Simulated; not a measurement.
**C₂H₅NSi: Born-Oppenheimer dynamics**

What does C₂H₅NSi do in its first 20 fs with a Langevin thermostat, with the temperature set to 700 K?

Method: r2SCAN/def2-SVP; program: unnamed code, Gaussian basis.

## Step 1: The relaxed structure

The geometry comes from an earlier relaxation with PBE0-D4/def2-TZVP; it is a stationary point, not always the lowest conformer.

9 atoms, charge 0, spin multiplicity 1.

Atoms are counted from 1 here; the program's logs count them from 0.

Bond lengths: C1–C2 1.207 Å, C1–H5 1.066 Å, C2–Si3 1.836 Å, Si3–N4 1.713 Å, Si3–H6 1.482 Å, Si3–H7 1.482 Å, N4–H8 1.008 Å, N4–H9 1.008 Å. Angles: C2–C1–H5 179.8°, C1–C2–Si3 179.3°, C2–Si3–N4 115.3°, C2–Si3–H6 106.9°, C2–Si3–H7 106.9°, N4–Si3–H6 108.1°, N4–Si3–H7 108.2°, H6–Si3–H7 111.5°, Si3–N4–H8 119.5°, Si3–N4–H9 119.5°, H8–N4–H9 110.7°.

## Step 2: The run

Input file in.yaml:

```yaml
crystal:
  periodic: [false, false, false]
  atoms:
    - {symbol: C, position_ang: [0.013505, 0.608723, -2.344079]}
    - {symbol: C, position_ang: [0.208628, 0.459347, -1.162138]}
    - {symbol: Si, position_ang: [0.488179, 0.217714, 0.636599]}
    - {symbol: N, position_ang: [-0.593303, -0.863763, 1.407286]}
    - {symbol: H, position_ang: [-0.156622, 0.742451, -3.387934]}
    - {symbol: H, position_ang: [0.346428, 1.546736, 1.276921]}
    - {symbol: H, position_ang: [1.862389, -0.315283, 0.791099]}
    - {symbol: H, position_ang: [-0.527632, -1.851247, 1.217998]}
    - {symbol: H, position_ang: [-1.553172, -0.591078, 1.547147]}
basis:
  gaussian: {orbitals: def2-SVP}
hamiltonian: {xc: {name: r2SCAN}}
md: {timestep: 1 fs, n_steps: 20, ensemble: nvt_langevin, temperature: 700, initial_velocities: maxwell_boltzmann, friction: 0.01, seed: 774}
```

Launch:

```bash
> dft run in.yaml --threads 2 --pin off --events-out ev --progress --plain --max-ram 4352MiB
```

The program printed:

```text
Functional definition: r2SCAN
  name "r2SCAN"
  cite "Furness, Kaplan, Ning, Perdew & Sun, J. Phys. Chem. Lett. 11, 8208 (2020) doi:10.1021/acs.jpclett.0c02405"
  cite "Furness, Kaplan, Ning, Perdew & Sun, J. Phys. Chem. Lett. 11, 9248 (2020) doi:10.1021/acs.jpclett.0c03077"
  parent r2scan
  parameter k0 = 0.174
  parameter k1 = 0.065
  parameter a1 = 4.9479
  exchange = r2scan_x(k0 = k0, k1 = k1, a1 = a1)
  correlation = r2scan_c
974 factors; their error is unknown
mean field evaluation 1: about -11504.6365 eV, gradient 6.3e1 eV
mean field evaluation 2: about -11493.9978 eV, gradient 9.0e1 eV
mean field evaluation 4: about -11513.6844 eV, gradient 4.4e0 eV
mean field evaluation 8: about -11513.7388 eV, gradient 1.9e-1 eV
mean field evaluation 16: about -11513.6849 eV, gradient 3.4e-5 eV
mean field -11513.68493730 eV, -423.1201171897 hartree, gradient 3.4e-5 eV, S^2 0.000000; 0 other end points of the search recorded, 0 dependent functions left out
the calculation of the forces begins
reference -11513.68494697 eV, -423.1201175451 hartree; 19, 19 occupied and 66, 66 virtual orbitals, 974 factors
md step     0: t =     0.00 fs  T =   622.2 K  F+E_penalty+E_count = -11513.68493730 eV  E_kin = 0.723856 eV  (26 SCF iters)
these checks for a lower state are left out or cut short: starts, cluster_reference, orbital_swaps, neighbouring_geometries, increment
974 factors; their error is unknown
mean field -11513.64283833 eV, -423.1185700812 hartree, gradient 1.9e-5 eV, S^2 0.000000; 0 other end points of the search recorded, 0 dependent functions left out
the calculation of the forces begins
reference -11513.64284798 eV, -423.1185704357 hartree; 19, 19 occupied and 66, 66 virtual orbitals, 974 factors
md step     1: t =     1.00 fs  T =   631.2 K  F+E_penalty+E_count = -11513.64283833 eV  E_kin = 0.734263 eV  (30 SCF iters)
these checks for a lower state are left out or cut short: starts, cluster_reference, orbital_swaps, neighbouring_geometries, increment
974 factors; their error is unknown
mean field -11513.59650939 eV, -423.1168675239 hartree, gradient 1.9e-5 eV, S^2 0.000000; 0 other end points of the search recorded, 0 dependent functions left out
the calculation of the forces begins
reference -11513.59651900 eV, -423.1168678773 hartree; 19, 19 occupied and 66, 66 virtual orbitals, 974 factors
md step     2: t =     2.00 fs  T =   578.3 K  F+E_penalty+E_count = -11513.59650939 eV  E_kin = 0.672757 eV  (29 SCF iters)
these checks for a lower state are left out or cut short: starts, cluster_reference, orbital_swaps, neighbouring_geometries, increment
974 factors; their error is unknown
mean field evaluation 32: about -11513.6304 eV, gradient 2.6e0 eV
mean field -11513.59093272 eV, -423.1166625852 hartree, gradient 2.0e-5 eV, S^2 0.000000; 0 other end points of the search recorded, 0 dependent functions left out
the calculation of the forces begins
reference -11513.59094232 eV, -423.1166629381 hartree; 19, 19 occupied and 66, 66 virtual orbitals, 974 factors
md step     3: t =     3.00 fs  T =   584.4 K  F+E_penalty+E_count = -11513.59093272 eV  E_kin = 0.679828 eV  (30 SCF iters)
these checks for a lower state are left out or cut short: starts, cluster_reference, orbital_swaps, neighbouring_geometries, increment
974 factors; their error is unknown
mean field -11513.55908710 eV, -423.1154922802 hartree, gradient 2.2e-5 eV, S^2 0.000000; 0 other end points of the search recorded, 0 dependent functions left out
the calculation of the forces begins
reference -11513.55909670 eV, -423.1154926332 hartree; 19, 19 occupied and 66, 66 virtual orbitals, 974 factors
md step     4: t =     4.00 fs  T =   521.3 K  F+E_penalty+E_count = -11513.55908710 eV  E_kin = 0.606396 eV  (29 SCF iters)
these checks for a lower state are left out or cut short: starts, cluster_reference, orbital_swaps, neighbouring_geometries, increment
974 factors; their error is unknown
mean field -11513.46796727 eV, -423.1121436882 hartree, gradient 2.4e-5 eV, S^2 0.000000; 0 other end points of the search recorded, 0 dependent functions left out
the calculation of the forces begins
reference -11513.46797688 eV, -423.1121440416 hartree; 19, 19 occupied and 66, 66 virtual orbitals, 974 factors
md step     5: t =     5.00 fs  T =   486.3 K  F+E_penalty+E_count = -11513.46796727 eV  E_kin = 0.565736 eV  (29 SCF iters)
these checks for a lower state are left out or cut short: starts, cluster_reference, orbital_swaps, neighbouring_geometries, increment
974 factors; their error is unknown
mean field -11513.38282540 eV, -423.1090147821 hartree, gradient 2.5e-5 eV, S^2 0.000000; 0 other end points of the search recorded, 0 dependent functions left out
the calculation of the forces begins
reference -11513.38283501 eV, -423.1090151355 hartree; 19, 19 occupied and 66, 66 virtual orbitals, 974 factors
md step     6: t =     6.00 fs  T =   382.1 K  F+E_penalty+E_count = -11513.38282540 eV  E_kin = 0.444473 eV  (29 SCF iters)
these checks for a lower state are left out or cut short: starts, cluster_reference, orbital_swaps, neighbouring_geometries, increment
974 factors; their error is unknown
mean field evaluation 64: about -11513.3535 eV, gradient 7.5e-4 eV
mean field -11513.35347666 eV, -423.1079362361 hartree, gradient 2.5e-5 eV, S^2 0.000000; 0 other end points of the search recorded, 0 dependent functions left out
the calculation of the forces begins
reference -11513.35348625 eV, -423.1079365886 hartree; 19, 19 occupied and 66, 66 virtual orbitals, 974 factors
md step     7: t =     7.00 fs  T =   395.6 K  F+E_penalty+E_count = -11513.35347666 eV  E_kin = 0.460204 eV  (29 SCF iters)
these checks for a lower state are left out or cut short: starts, cluster_reference, orbital_swaps, neighbouring_geometries, increment
974 factors; their error is unknown
mean field -11513.34759350 eV, -423.1077200337 hartree, gradient 2.4e-5 eV, S^2 0.000000; 0 other end points of the search recorded, 0 dependent functions left out
the calculation of the forces begins
reference -11513.34760304 eV, -423.1077203844 hartree; 19, 19 occupied and 66, 66 virtual orbitals, 974 factors
md step     8: t =     8.00 fs  T =   408.4 K  F+E_penalty+E_count = -11513.34759350 eV  E_kin = 0.475128 eV  (29 SCF iters)
these checks for a lower state are left out or cut short: starts, cluster_reference, orbital_swaps, neighbouring_geometries, increment
974 factors; their error is unknown
mean field -11513.30774860 eV, -423.1062557607 hartree, gradient 2.2e-5 eV, S^2 0.000000; 0 other end points of the search recorded, 0 dependent functions left out
the calculation of the forces begins
reference -11513.30775809 eV, -423.1062561095 hartree; 19, 19 occupied and 66, 66 virtual orbitals, 974 factors
md step     9: t =     9.00 fs  T =   377.7 K  F+E_penalty+E_count = -11513.30774860 eV  E_kin = 0.439338 eV  (29 SCF iters)
these checks for a lower state are left out or cut short: starts, cluster_reference, orbital_swaps, neighbouring_geometries, increment
974 factors; their error is unknown
mean field -11513.24283219 eV, -423.1038701267 hartree, gradient 2.1e-5 eV, S^2 0.000000; 0 other end points of the search recorded, 0 dependent functions left out
the calculation of the forces begins
reference -11513.24284164 eV, -423.1038704739 hartree; 19, 19 occupied and 66, 66 virtual orbitals, 974 factors
md step    10: t =    10.00 fs  T =   340.4 K  F+E_penalty+E_count = -11513.24283219 eV  E_kin = 0.396019 eV  (30 SCF iters)
these checks for a lower state are left out or cut short: starts, cluster_reference, orbital_swaps, neighbouring_geometries, increment
974 factors; their error is unknown
mean field -11513.22392361 eV, -423.1031752491 hartree, gradient 2.1e-5 eV, S^2 0.000000; 0 other end points of the search recorded, 0 dependent functions left out
the calculation of the forces begins
reference -11513.22393304 eV, -423.1031755956 hartree; 19, 19 occupied and 66, 66 virtual orbitals, 974 factors
md step    11: t =    11.00 fs  T =   288.1 K  F+E_penalty+E_count = -11513.22392361 eV  E_kin = 0.335213 eV  (29 SCF iters)
these checks for a lower state are left out or cut short: starts, cluster_reference, orbital_swaps, neighbouring_geometries, increment
974 factors; their error is unknown
mean field evaluation 96: about -11513.3085 eV, gradient 6.7e-3 eV
mean field -11513.25675220 eV, -423.1043816776 hartree, gradient 2.1e-5 eV, S^2 0.000000; 0 other end points of the search recorded, 0 dependent functions left out
the calculation of the forces begins
reference -11513.25676164 eV, -423.1043820244 hartree; 19, 19 occupied and 66, 66 virtual orbitals, 974 factors
md step    12: t =    12.00 fs  T =   333.5 K  F+E_penalty+E_count = -11513.25675220 eV  E_kin = 0.387943 eV  (31 SCF iters)
these checks for a lower state are left out or cut short: starts, cluster_reference, orbital_swaps, neighbouring_geometries, increment
974 factors; their error is unknown
mean field -11513.27425813 eV, -423.1050250088 hartree, gradient 2.2e-5 eV, S^2 0.000000; 0 other end points of the search recorded, 0 dependent functions left out
the calculation of the forces begins
reference -11513.27426760 eV, -423.1050253566 hartree; 19, 19 occupied and 66, 66 virtual orbitals, 974 factors
md step    13: t =    13.00 fs  T =   349.8 K  F+E_penalty+E_count = -11513.27425813 eV  E_kin = 0.406900 eV  (30 SCF iters)
these checks for a lower state are left out or cut short: starts, cluster_reference, orbital_swaps, neighbouring_geometries, increment
974 factors; their error is unknown
mean field -11513.25769462 eV, -423.1044163110 hartree, gradient 2.4e-5 eV, S^2 0.000000; 0 other end points of the search recorded, 0 dependent functions left out
the calculation of the forces begins
reference -11513.25770412 eV, -423.1044166601 hartree; 19, 19 occupied and 66, 66 virtual orbitals, 974 factors
md step    14: t =    14.00 fs  T =   402.7 K  F+E_penalty+E_count = -11513.25769462 eV  E_kin = 0.468419 eV  (30 SCF iters)
these checks for a lower state are left out or cut short: starts, cluster_reference, orbital_swaps, neighbouring_geometries, increment
974 factors; their error is unknown
mean field -11513.24829312 eV, -423.1040708120 hartree, gradient 2.5e-5 eV, S^2 0.000000; 0 other end points of the search recorded, 0 dependent functions left out
the calculation of the forces begins
reference -11513.24830264 eV, -423.1040711620 hartree; 19, 19 occupied and 66, 66 virtual orbitals, 974 factors
md step    15: t =    15.00 fs  T =   417.9 K  F+E_penalty+E_count = -11513.24829312 eV  E_kin = 0.486153 eV  (31 SCF iters)
these checks for a lower state are left out or cut short: starts, cluster_reference, orbital_swaps, neighbouring_geometries, increment
974 factors; their error is unknown
mean field evaluation 128: about -11513.2867 eV, gradient 2.4e-5 eV
mean field -11513.28667278 eV, -423.1054812385 hartree, gradient 2.4e-5 eV, S^2 0.000000; 0 other end points of the search recorded, 0 dependent functions left out
the calculation of the forces begins
reference -11513.28668230 eV, -423.1054815887 hartree; 19, 19 occupied and 66, 66 virtual orbitals, 974 factors
md step    16: t =    16.00 fs  T =   506.6 K  F+E_penalty+E_count = -11513.28667278 eV  E_kin = 0.589335 eV  (30 SCF iters)
these checks for a lower state are left out or cut short: starts, cluster_reference, orbital_swaps, neighbouring_geometries, increment
974 factors; their error is unknown
mean field -11513.34379865 eV, -423.1075805758 hartree, gradient 2.4e-5 eV, S^2 0.000000; 0 other end points of the search recorded, 0 dependent functions left out
the calculation of the forces begins
reference -11513.34380817 eV, -423.1075809257 hartree; 19, 19 occupied and 66, 66 virtual orbitals, 974 factors
974 factors; their error is unknown
mean field -11513.34379865 eV, -423.1075805758 hartree, gradient 2.3e-5 eV, S^2 0.000000; 1 other end points of the search recorded, 0 dependent functions left out
the calculation of the forces begins
reference -11513.34380817 eV, -423.1075809257 hartree; 19, 19 occupied and 66, 66 virtual orbitals, 974 factors
md step    17: t =    17.00 fs  T =   573.1 K  F+E_penalty+E_count = -11513.34379865 eV  E_kin = 0.666752 eV  (29 SCF iters)
these checks for a lower state are left out or cut short: starts, cluster_reference, orbital_swaps, neighbouring_geometries, increment
974 factors; their error is unknown
mean field evaluation 160: about -11513.3680 eV, gradient 3.8e-5 eV
mean field -11513.36803508 eV, -423.1084712481 hartree, gradient 2.3e-5 eV, S^2 0.000000; 0 other end points of the search recorded, 0 dependent functions left out
the calculation of the forces begins
reference -11513.36804459 eV, -423.1084715977 hartree; 19, 19 occupied and 66, 66 virtual orbitals, 974 factors
md step    18: t =    18.00 fs  T =   518.6 K  F+E_penalty+E_count = -11513.36803508 eV  E_kin = 0.603331 eV  (30 SCF iters)
these checks for a lower state are left out or cut short: starts, cluster_reference, orbital_swaps, neighbouring_geometries, increment
974 factors; their error is unknown
mean field -11513.35484794 eV, -423.1079866294 hartree, gradient 2.3e-5 eV, S^2 0.000000; 0 other end points of the search recorded, 0 dependent functions left out
the calculation of the forces begins
reference -11513.35485745 eV, -423.1079869789 hartree; 19, 19 occupied and 66, 66 virtual orbitals, 974 factors
md step    19: t =    19.00 fs  T =   512.2 K  F+E_penalty+E_count = -11513.35484794 eV  E_kin = 0.595882 eV  (31 SCF iters)
these checks for a lower state are left out or cut short: starts, cluster_reference, orbital_swaps, neighbouring_geometries, increment
974 factors; their error is unknown
mean field -11513.34151973 eV, -423.1074968270 hartree, gradient 2.3e-5 eV, S^2 0.000000; 0 other end points of the search recorded, 0 dependent functions left out
the calculation of the forces begins
reference -11513.34152926 eV, -423.1074971771 hartree; 19, 19 occupied and 66, 66 virtual orbitals, 974 factors
974 factors; their error is unknown
mean field evaluation 192: about -11513.3415 eV, gradient 1.4e-3 eV
mean field -11513.34151973 eV, -423.1074968270 hartree, gradient 2.3e-5 eV, S^2 0.000000; 1 other end points of the search recorded, 0 dependent functions left out
the calculation of the forces begins
reference -11513.34152926 eV, -423.1074971771 hartree; 19, 19 occupied and 66, 66 virtual orbitals, 974 factors
md step    20: t =    20.00 fs  T =   496.0 K  F+E_penalty+E_count = -11513.34151973 eV  E_kin = 0.576966 eV  (28 SCF iters)
Total energy: -11513.34152926 eV, -423.1074971771 hartree
Atom 0 at    -0.052609     0.693065    -2.273719 Å, force    -0.157818    -0.017837     2.266879 eV/Å
Atom 1 at     0.109765     0.506606    -1.060784 Å, force     0.289542     0.790352    -1.658636 eV/Å
Atom 2 at     0.572325     0.190052     0.673894 Å, force    -0.381809    -1.282627     0.708126 eV/Å
Atom 3 at    -0.638364    -0.989817     1.282538 Å, force     2.400578     0.258050    -0.153355 eV/Å
Atom 4 at    -0.436860     1.038633    -3.196018 Å, force    -0.047760    -0.011042    -0.993886 eV/Å
Atom 5 at     0.746259     1.428505     1.587549 Å, force    -0.405706    -0.743442    -0.681948 eV/Å
Atom 6 at     1.890881    -0.527977     0.575469 Å, force    -0.160968     0.167413     0.187002 eV/Å
Atom 7 at    -0.756066    -1.822868     0.708822 Å, force     0.265789     0.012848    -0.076109 eV/Å
Atom 8 at    -1.535136    -0.620112     1.418705 Å, force    -1.801847     0.826285     0.401928 eV/Å
Dipole moment:    -0.260815     0.045184    -0.158804 e Å
```

Wall time 54 s (2 threads of Intel Xeon Platinum 8259CL at 2.50GHz, shared host).

## Step 3: The trajectory

One row in 1; energies are counted from the first frame:

```
time (fs)  T (K)  potential (meV)  Si3–N4 (Å)
      0.0    622              0.0       1.713
      1.0    631             42.1       1.711
      2.0    578             88.4       1.708
      3.0    584             94.0       1.703
      4.0    521            125.9       1.697
      5.0    486            217.0       1.692
      6.0    382            302.1       1.690
      7.0    396            331.5       1.691
      8.0    408            337.3       1.694
      9.0    378            377.2       1.700
     10.0    340            442.1       1.707
     11.0    288            461.0       1.715
     12.0    333            428.2       1.722
     13.0    350            410.7       1.729
     14.0    403            427.2       1.737
     15.0    418            436.6       1.747
     16.0    507            398.3       1.758
     17.0    573            341.1       1.769
     18.0    519            316.9       1.779
     19.0    512            330.1       1.789
     20.0    496            343.4       1.797
```

Positions (Å) and forces (eV/Å) at 20.0 fs:

```xyz
9

C    -0.053    0.693   -2.274   -0.158   -0.018    2.267
C     0.110    0.507   -1.061    0.290    0.790   -1.659
Si    0.572    0.190    0.674   -0.382   -1.283    0.708
N    -0.638   -0.990    1.283    2.401    0.258   -0.153
H    -0.437    1.039   -3.196   -0.048   -0.011   -0.994
H     0.746    1.429    1.588   -0.406   -0.743   -0.682
H     1.891   -0.528    0.575   -0.161    0.167    0.187
H    -0.756   -1.823    0.709    0.266    0.013   -0.076
H    -1.535   -0.620    1.419   -1.802    0.826    0.402
```

## Step 4: Outcome

| quantity | value |
| --- | --- |
| length | 20 steps of 1.0 fs |
| temperature, first and last frame | 622, 496 K |
| temperature, second half | mean 431 K, from 288 to 573 K |
| swing of the potential | 461 meV |
| range of Si3–N4 | 1.690 to 1.797 Å |

In words: The temperature starts at 622 K and ranges from 288 to 631 K; in so small a system it swings widely. The first value differs from the one set because the log counts other degrees of freedom than the draw of velocities did. Si3–N4 swings most, by 0.11 Å; no bond breaks. A run of 20 fs gives no averages.
